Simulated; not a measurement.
# BaHg: single points about a listed cell

How do energy, forces, pressure and gap of BaHg change under moves of single atoms, distortions that keep the symmetry, other functionals? Each case is one self-consistent run.

Program: an electronic-structure code. Level of theory: DFT PBEsol, scalar-relativistic, plane waves, PAW. These are calculated values, not measurements.

1 further run of the same task is left out (it didn't finish).

### Step 1. The system as given

The structure is cubic, space group Pm-3m (No. 221). Conventional cell: a = 4.179 Å, b = 4.179 Å, c = 4.179 Å, α = 90.00°, β = 90.00°, γ = 90.00°. Ba (site symmetry m-3m) is surrounded by 8 Hg at 3.62 Å. Around Hg (site symmetry m-3m) lie 8 Ba at 3.62 Å.

Structure file:

```cif
data_structure
_symmetry_space_group_name_H-M 'Pm-3m'
_symmetry_Int_Tables_number 221
_cell_length_a 4.1788
_cell_length_b 4.1788
_cell_length_c 4.1788
_cell_angle_alpha 90.000
_cell_angle_beta 90.000
_cell_angle_gamma 90.000
_cell_volume 72.97
loop_
_atom_site_label
_atom_site_type_symbol
_atom_site_symmetry_multiplicity
_atom_site_Wyckoff_symbol
_atom_site_fract_x
_atom_site_fract_y
_atom_site_fract_z
_atom_site_occupancy
Ba1 Ba 1 a 0.00000 0.00000 0.00000 1
Hg1 Hg 1 b 0.50000 0.50000 0.50000 1
```

The structure comes from the Materials Project (structure only).

### Step 2. Functional and cell changed: r2SCAN

The change: strain xx, yy, zz, yz, xz, xy = -0.3, -0.3, -0.3, +0.0, +0.0, +0.0 %.

The input, input.yaml:

```yaml
crystal:
  lattice:
    - [4.1662655475, 0.0, 0.0]
    - [0.0, 4.1662655475, 0.0]
    - [0.0, 0.0, 4.1662655475]
  atoms:
    - { symbol: Ba, position: [0.0, 0.0, 0.0] }
    - { symbol: Hg, position: [0.5, 0.5, 0.5] }
basis:
  ecutwfc: 500
kpoints:
  mp_grid: { grid: [10, 10, 10] }
hamiltonian:
  xc: r2scan
scf:
  occupations: { method: gaussian, width: 0.1 }
output:
  forces: true
  stress: true
  eigenvalues: true
  populations: true
  write_density: true
  write_potential: true
  elf: true
  volumetric_format: npy
```

Command:

```bash
$ dft run input.yaml --threads 1 --pin off --max-ram 1331MiB --backend cpu --events-out ev --progress --plain --runs-dir out
```

The program printed:

```text
Warning: RAYON_NUM_THREADS=1 ignored (pool sized by the plan → 1); use --threads N
Engine: dft, x86_64-unknown-linux-gnu
Pseudopotentials: kind: paw
Pseudopotential: Ba, paw, valence charge 10, recommended cutoff 500 eV (meta_gga), Ba.paw
Pseudopotential: Hg, paw, valence charge 20, recommended cutoff 500 eV (meta_gga), Hg.paw
Functional definition: r2SCAN
  parameter k0 = 0.174
  parameter k1 = 0.065
  parameter a1 = 4.9479
  exchange = r2scan_x(k0 = k0, k1 = k1, a1 = a1)
  correlation = r2scan_c
Crystal: 2 atoms, lattice volume = 72.317 Å³
Basis set: ecut = 500 eV, 1839 PW (Γ), exchange–correlation on 128×128×128 points (64 copies of the dense FFT grid, shifted against one another)
Bands: 19, of which v1, the nominal top of the filled ones, is band 15 counted from 1 (14 counted from 0)
Symmetry: 48 space group operations
Space group: Pm-3m (ITA 221), of the structure as read, at distance tolerance 4.2e-5 Å
k-points: 56 of 1000
Non-local potential: Ba, projectors of the file, l = 0: 3, l = 1: 2, l = 2: 2, l = 3: 2
Non-local potential: Hg, projectors of the file, l = 0: 3, l = 1: 2, l = 2: 2, l = 3: 1
PAW form: soft (Blöchl's): semilocal exchange-correlation on the pseudo side does not see the compensation charge
PAW frozen core: Ba, regenerated for the run's functional (the file was generated under x = pbe(κ = 0.804, μ = 0.2195149727645171), c = pbe(β = 0.06672455060314922))
PAW frozen core: Hg, regenerated for the run's functional (the file was generated under x = pbe(κ = 0.804, μ = 0.2195149727645171), c = pbe(β = 0.06672455060314922))
PAW one-centre angular grid: Ba, 302 points (default); XC on 160 Gauss nodes
PAW one-centre angular grid: Hg, 590 points (default); XC on 160 Gauss nodes
Initial density: superposition of atomic densities (neutral atoms: chi_scale 0, normalization atom), corrected by the library's trained network
Initial wavefunctions: pseudopotential atomic-orbital guess
Functional: x = r2scan, c = r2scan; τ floored in thin density (d = 2e-4 eV/Å³)
SCF iter   1: F=—  HF=-19793.426414 eV  |F-HF|=—  |Δ(HF+E_count)|=         —  Δρ=6.35e-3  dr2=6.28e-2  dr2_τ=3.57e-3  ethr=1.77e-3  ⟨swp⟩=7.5  Hψ=6027  notcnv=0
preconditioner: auto → Kerker (q_TF=auto, 2.356 Å⁻¹)  [metal: Δε(μ)=0.044 eV  Ē_g=11.024 eV  σ=0.100 eV  W_gap=0.24  n_scr=18 (ndim 8)  ℏωp=19.5 eV  f_vac=0.000  D(μ)=1.62/eV (n_scr^D=6)]
SCF iter   2: F=—  HF=-19793.478239 eV  |F-HF|=—  |Δ(HF+E_count)|=   5.18e-2  Δρ=3.43e-3  dr2=2.44e-2  dr2_τ=6.42e-4  ethr=2.09e-4  ⟨swp⟩=2.8  Hψ=2566  notcnv=0  defer=9
SCF iter   3: F=—  HF=-19793.472538 eV  |F-HF|=—  |Δ(HF+E_count)|=   5.70e-3  Δρ=1.24e-3  dr2=3.51e-3  dr2_τ=8.28e-5  ethr=8.13e-5  ⟨swp⟩=2.3  Hψ=1694  notcnv=0  defer=9
SCF iter   4: F=—  HF=-19793.472120 eV  |F-HF|=—  |Δ(HF+E_count)|=   4.17e-4  Δρ=4.14e-4  dr2=1.93e-4  dr2_τ=3.32e-6  ethr=1.17e-5  ⟨swp⟩=2.0  Hψ=1666  notcnv=0  defer=9
SCF iter   5: F=—  HF=-19793.472189 eV  |F-HF|=—  |Δ(HF+E_count)|=   6.86e-5  Δρ=1.33e-4  dr2=1.14e-5  dr2_τ=1.10e-6  ethr=6.42e-7  ⟨swp⟩=2.0  Hψ=1637  notcnv=0  defer=9
SCF iter   6: F=—  HF=-19793.472202 eV  |F-HF|=—  |Δ(HF+E_count)|=   1.28e-5  Δρ=2.98e-5  dr2=8.55e-7  dr2_τ=1.54e-7  ethr=3.80e-8  ⟨swp⟩=2.0  Hψ=1900  notcnv=0  defer=9
SCF iter   7: F=—  HF=-19793.472202 eV  |F-HF|=—  |Δ(HF+E_count)|=   6.76e-7  Δρ=1.20e-5  dr2=1.39e-7  dr2_τ=5.61e-9  ethr=3.33e-10  ⟨swp⟩=12.1  Hψ=9899  notcnv=0
SCF iter   8: F=-19793.472203 eV  HF=-19793.472203 eV  |F-HF|=3.34e-9  |Δ(HF+E_count)|=   1.85e-7  Δρ=2.86e-6  dr2=6.37e-9  dr2_τ=7.54e-10  ethr=3.33e-10  ⟨swp⟩=9.6  Hψ=7881  notcnv=0
SCF 1 converged in 8 iterations: F = -19793.472203 eV  dr2 = 6.37e-9
SCF converged after 8 iterations
Free energy (F): -19793.472203 eV
Harris-Foulkes:  -19793.472203 eV  (|F-HF|=3.34e-9)
Internal energy: -19793.464132 eV  (E = F + TS)
E sigma→0 (E₀):  -19793.468167 eV
Entropy (-TS):   -0.008071 eV (-4.036 meV/atom)
Fermi energy:    10.289822 eV
--- Per-component energies (eV) ---
  E_band       = -549.855108
  E_kinetic    = 772.693693
  E_local      = -3655.899888  (includes V_loc(G=0)·N_el)
  E_nonlocal   = 127.929115
  E_hartree    = 1555.857690
  E_xc         = -365.534534
  E_vxc        = -438.494050  (∫ρ·V_xc dr)
  E_paw        = -15222.493529  (= ΣΔE_a)
  E_vpaw       = -495.722271  (= ΣTr[D̂ρ^β])
  E_aug_tail   = 0.000376  (compensation charges beyond the density's cutoff)
  E_vtau       = 27.926462  (kinetic-family band-sum trace: ∫τ·v_τ [+ j·A + Jᵃ·Aᵃ] dr)
  E_ewald      = -3005.938543
  E_core_change = -0.078512  (= ΣΔE_core)
  E_smearing   = -0.008071  (= −TS)
  E_closure    = -0.000000  (closes the sum)
  Σ components = -19793.472203   (vs F -19793.472203, Δ=0.00e0)
--- Forces (eV/Å), atoms counted from 1 ---
  atom   1  Ba     0.00000000     0.00000000    -0.00000000
  atom   2  Hg     0.00000000     0.00000000    -0.00000000
  max |Σ_I F_I| component: 8.68e-30 eV/Å
--- Stress (GPa, compression-positive) ---
       -0.021002       0.000000       0.000000
        0.000000      -0.021002       0.000000
        0.000000       0.000000      -0.021002
  P = ⅓ Tr σ = -0.0210 GPa (-0.210 kbar)
--- Band table (eV; the first three rows and the last of 56) ---
  k-point 0: bands = ["-107.4120", "-55.2085", "-55.2085", "-55.2085", "-19.1874", "-3.8115", "-3.8115", "-3.8115", "2.6302", "2.6302", "2.8683", "2.8683", "2.8683", "3.8392", "11.3276", "11.3276", "14.1042", "14.1042", "14.1042"]
  k-point 1: bands = ["-107.4120", "-55.2086", "-55.2085", "-55.2085", "-19.1840", "-3.8692", "-3.8082", "-3.8082", "2.6347", "2.6581", "2.8678", "2.8678", "2.8700", "3.9642", "11.2781", "11.3424", "13.6827", "13.6924", "13.6924"]
  k-point 2: bands = ["-107.4120", "-55.2087", "-55.2085", "-55.2085", "-19.1749", "-4.0153", "-3.7998", "-3.7998", "2.6465", "2.7302", "2.8668", "2.8668", "2.8746", "4.3170", "10.7841", "11.3827", "13.0397", "13.0397", "13.5018"]
  k-point 55: bands = ["-107.4120", "-55.2089", "-55.2089", "-55.2089", "-19.0848", "-4.1860", "-4.1860", "-4.1860", "2.8485", "2.8485", "2.8485", "3.0729", "3.0729", "7.0593", "9.0275", "9.0275", "9.0275", "16.3185", "16.3185"]
--- Löwdin populations: 2 sites ---
  site symbol       q [e]
     0     Ba      9.1293
     1     Hg     19.7375
  spilling = 0.037775 (of n_electrons = 30.000000)
```

Wall time 32 s (1 thread of an x86-64 CPU, shared host); peak memory 0.55 GiB.

By site:

```tsv
atom	Löwdin electrons
Ba1	9.13
Hg2	19.74
```

The Löwdin counts miss 1.13 of the 30 electrons, which the atomic orbitals do not span, so they are no charges.

Density in a lattice plane of the grid's cell (edges 4.17 and 4.17 Å, at 0.000 of the third edge), which holds Ba.

Ten even steps from '0' (0.03 e/Å³) to '9' (1.36 e/Å³):
```
236997420000000002479963
679986310000000001368997
999864210000000001246899
887542100000000000124578
443321000000000000012334
211100000000000000000111
000000000000000000000000
000000000000000000000000
000000000000000000000000
000000000000000000000000
000000000000000000000000
000000000000000000000000
000000000000000000000000
211100000000000000000111
443321000000000000012334
887542100000000000124578
999864210000000001246899
679986310000000001368997
236997420000000002479963
125897420000000002479852
```
Columns run along the first of these edges and rows up along the second, over one cell in 24 and 20 even steps from the bottom left corner. Atoms in the plane (fractional): Ba at (0.00, 0.00).

ELF in the same plane.

Ten even steps from ' ' (0.02) to '@' (0.87):
```
    ::**@@@@@@##--..          ..--##@@@@@@**::  
::--**%%@@@@%%**::              ::**%%@@@@%%**--
%%%%@@@@@@@@##==..              ..==##@@@@@@@@%%
@@@@@@@@@@##++::        ..        ::++##@@@@@@@@
@@@@%%%%**==::..    ..........    ..::==**%%%%@@
****++==--....    ....::::::....    ....--==++**
::::::....      ....::::::::::....      ....::::
              ....::::::::::::::....            
            ....::::::::::::::::::....          
          ....::::::::------::::::::....        
            ....::::::::::::::::::....          
              ....::::::::::::::....            
::::::....      ....::::::::::....      ....::::
****++==--....    ....::::::....    ....--==++**
@@@@%%%%**==::..    ..........    ..::==**%%%%@@
@@@@@@@@@@##++::        ..        ::++##@@@@@@@@
%%%%@@@@@@@@##==..              ..==##@@@@@@@@%%
::--**%%@@@@%%**::              ::**%%@@@@%%**--
    ::**@@@@@@##--..          ..--##@@@@@@**::  
    ..++@@@@@@##==..          ..==##@@@@@@++..  
```
Columns run along the first of these edges and rows up along the second, over one cell in 24 and 20 even steps from the bottom left corner. Atoms in the plane (fractional): Ba at (0.00, 0.00).

Both are smooth fields of the valence electrons: close to the nuclei they are not physical.

### Step 3. A single atom displaced

What differs from the listed cell: atom 2 (Hg) moved by 0.04 Å.

The input, input.yaml:

```yaml
crystal:
  lattice:
    - [4.17876004, 0.0, 0.0]
    - [0.0, 4.17876004, 0.0]
    - [0.0, 0.0, 4.17876004]
  atoms:
    - { symbol: Ba, position: [0.0, 0.0, 0.0] }
    - { symbol: Hg, position: [0.5107687447, 0.5, 0.5] }
basis:
  ecutwfc: 420
kpoints:
  mp_grid: { grid: [10, 10, 10] }
hamiltonian:
  xc: pbesol
scf:
  occupations: { method: gaussian, width: 0.1 }
output:
  forces: true
  stress: true
  eigenvalues: true
```

Command:

```bash
$ dft run input.yaml --threads 1 --pin off --max-ram 1331MiB --backend cpu --events-out ev --progress --plain --runs-dir out
```

The program printed:

```text
Warning: RAYON_NUM_THREADS=1 ignored (pool sized by the plan → 1); use --threads N
[... 2 set-up lines as earlier in the session ...]
Pseudopotential: Ba, paw, valence charge 10, recommended cutoff 420 eV (normal), Ba.paw
Pseudopotential: Hg, paw, valence charge 20, recommended cutoff 420 eV (normal), Hg.paw
Functional definition: PBEsol
  exchange = pbesol_x
  correlation = pbesol_c
Crystal: 2 atoms, lattice volume = 72.970 Å³
Basis set: ecut = 420 eV, 1365 PW (Γ), exchange–correlation on 60×60×60 points (8 copies of the dense FFT grid, shifted against one another)
Bands: 19, of which v1, the nominal top of the filled ones, is band 15 counted from 1 (14 counted from 0)
Symmetry: 8 space group operations
Space group: P4mm (ITA 99), of the structure as read, at distance tolerance 4.2e-5 Å
k-points: 126 of 1000 (time reversal used)
[... 3 set-up lines as earlier in the session ...]
PAW frozen core: Ba, regenerated for the run's functional, and the local potential with it (the file was generated under x = pbe(κ = 0.804, μ = 0.2195149727645171), c = pbe(β = 0.06672455060314922))
PAW frozen core: Hg, regenerated for the run's functional, and the local potential with it (the file was generated under x = pbe(κ = 0.804, μ = 0.2195149727645171), c = pbe(β = 0.06672455060314922))
PAW one-centre angular grid: Ba, 194 points (default); XC on 64 Gauss nodes
PAW one-centre angular grid: Hg, 590 points (default); XC on 64 Gauss nodes
[... 2 set-up lines as earlier in the session ...]
Functional: x = pbesol(κ = 0.804, μ = 0.12345679012345678), c = pbesol(β = 0.046)
SCF iter   1: F=—  HF=-19531.745794 eV  |F-HF|=—  |Δ(HF+E_count)|=         —  Δρ=1.86e-3  dr2=3.00e-3  ethr=1.77e-3  ⟨swp⟩=7.4  Hψ=13849  notcnv=0
preconditioner: auto → Kerker (q_TF=auto, 2.353 Å⁻¹)  [metal: Δε(μ)=0.022 eV  Ē_g=10.213 eV  σ=0.100 eV  W_gap=0.13  n_scr=18 (ndim 8)  ℏωp=19.4 eV  f_vac=0.000  D(μ)=1.74/eV (n_scr^D=6)]
SCF iter   2: F=—  HF=-19531.744889 eV  |F-HF|=—  |Δ(HF+E_count)|=   9.04e-4  Δρ=1.12e-3  dr2=1.37e-3  ethr=1.00e-5  ⟨swp⟩=3.0  Hψ=5274  notcnv=0
SCF iter   3: F=—  HF=-19531.744456 eV  |F-HF|=—  |Δ(HF+E_count)|=   4.33e-4  Δρ=2.33e-4  dr2=1.09e-4  ethr=4.55e-6  ⟨swp⟩=2.0  Hψ=3498  notcnv=0
SCF iter   4: F=—  HF=-19531.744424 eV  |F-HF|=—  |Δ(HF+E_count)|=   3.26e-5  Δρ=8.18e-5  dr2=3.00e-6  ethr=3.63e-7  ⟨swp⟩=2.0  Hψ=3983  notcnv=0
SCF iter   5: F=—  HF=-19531.744422 eV  |F-HF|=—  |Δ(HF+E_count)|=   1.25e-6  Δρ=2.00e-5  dr2=2.83e-7  ethr=1.00e-8  ⟨swp⟩=2.0  Hψ=4275  notcnv=0
SCF iter   6: F=-19531.744422 eV  HF=-19531.744422 eV  |F-HF|=3.10e-9  |Δ(HF+E_count)|=   5.80e-8  Δρ=6.31e-6  dr2=3.28e-8  ethr=3.33e-10  ⟨swp⟩=8.2  Hψ=14326  notcnv=0
SCF 1 converged in 6 iterations: F = -19531.744422 eV  dr2 = 3.28e-8
SCF converged after 6 iterations
Free energy (F): -19531.744422 eV
Harris-Foulkes:  -19531.744422 eV  (|F-HF|=3.10e-9)
Internal energy: -19531.735712 eV  (E = F + TS)
E sigma→0 (E₀):  -19531.740067 eV
Entropy (-TS):   -0.008710 eV (-4.355 meV/atom)
Fermi energy:    9.949923 eV
--- Per-component energies (eV) ---
  E_band       = -530.965466
  E_kinetic    = 772.113940
  E_local      = -3670.329742  (includes V_loc(G=0)·N_el)
  E_nonlocal   = 133.193499
  E_hartree    = 1556.075596
  E_xc         = -385.601831
  E_vxc        = -397.022588  (∫ρ·V_xc dr)
  E_paw        = -14940.884689  (= ΣΔE_a)
  E_vpaw       = -481.078476  (= ΣTr[D̂ρ^β])
  E_aug_tail   = 0.000887  (compensation charges beyond the density's cutoff)
  E_ewald      = -2996.783457
  E_core_change = 0.480084  (= ΣΔE_core)
  E_smearing   = -0.008710  (= −TS)
  E_closure    = 0.000000  (closes the sum)
  Σ components = -19531.744422   (vs F -19531.744422, Δ=0.00e0)
--- Forces (eV/Å), atoms counted from 1 ---
  atom   1  Ba     0.05510568     0.00000000     0.00000000
  atom   2  Hg    -0.05510859    -0.00000000     0.00000000
  max |Σ_I F_I| component: 2.91e-6 eV/Å
--- Stress (GPa, compression-positive) ---
       -1.551867       0.000000       0.000000
        0.000000      -1.546523       0.000000
        0.000000       0.000000      -1.546523
  P = ⅓ Tr σ = -1.5483 GPa (-15.483 kbar)
--- Band table (eV; the first three rows and the last of 126) ---
  k-point 0: bands = ["-105.2398", "-53.6056", "-53.6056", "-53.6054", "-18.4031", "-3.4016", "-3.4016", "-3.4016", "2.8085", "2.8094", "3.0271", "3.0280", "3.0280", "3.8533", "10.8042", "10.8094", "13.5942", "13.5942", "13.6025"]
  k-point 1: bands = ["-105.2398", "-53.6057", "-53.6056", "-53.6054", "-18.3999", "-3.4595", "-3.3983", "-3.3983", "2.8137", "2.8347", "3.0263", "3.0276", "3.0302", "3.9762", "10.7763", "10.8182", "13.1143", "13.1948", "13.2039"]
  k-point 2: bands = ["-105.2398", "-53.6058", "-53.6056", "-53.6054", "-18.3914", "-3.6054", "-3.3898", "-3.3898", "2.8256", "2.9019", "3.0257", "3.0269", "3.0347", "4.3228", "10.3348", "10.8524", "12.5630", "12.5692", "12.8859"]
  k-point 125: bands = ["-105.2398", "-53.6059", "-53.6059", "-53.6057", "-18.3059", "-3.7804", "-3.7804", "-3.7803", "3.0104", "3.0107", "3.0107", "3.2170", "3.2173", "6.9616", "8.7900", "8.7900", "8.7937", "15.4322", "15.4322"]
```

It took 30 s on 1 thread of an x86-64 CPU, shared host; peak memory 0.49 GiB.

(Part 1 of 2 ends here.)
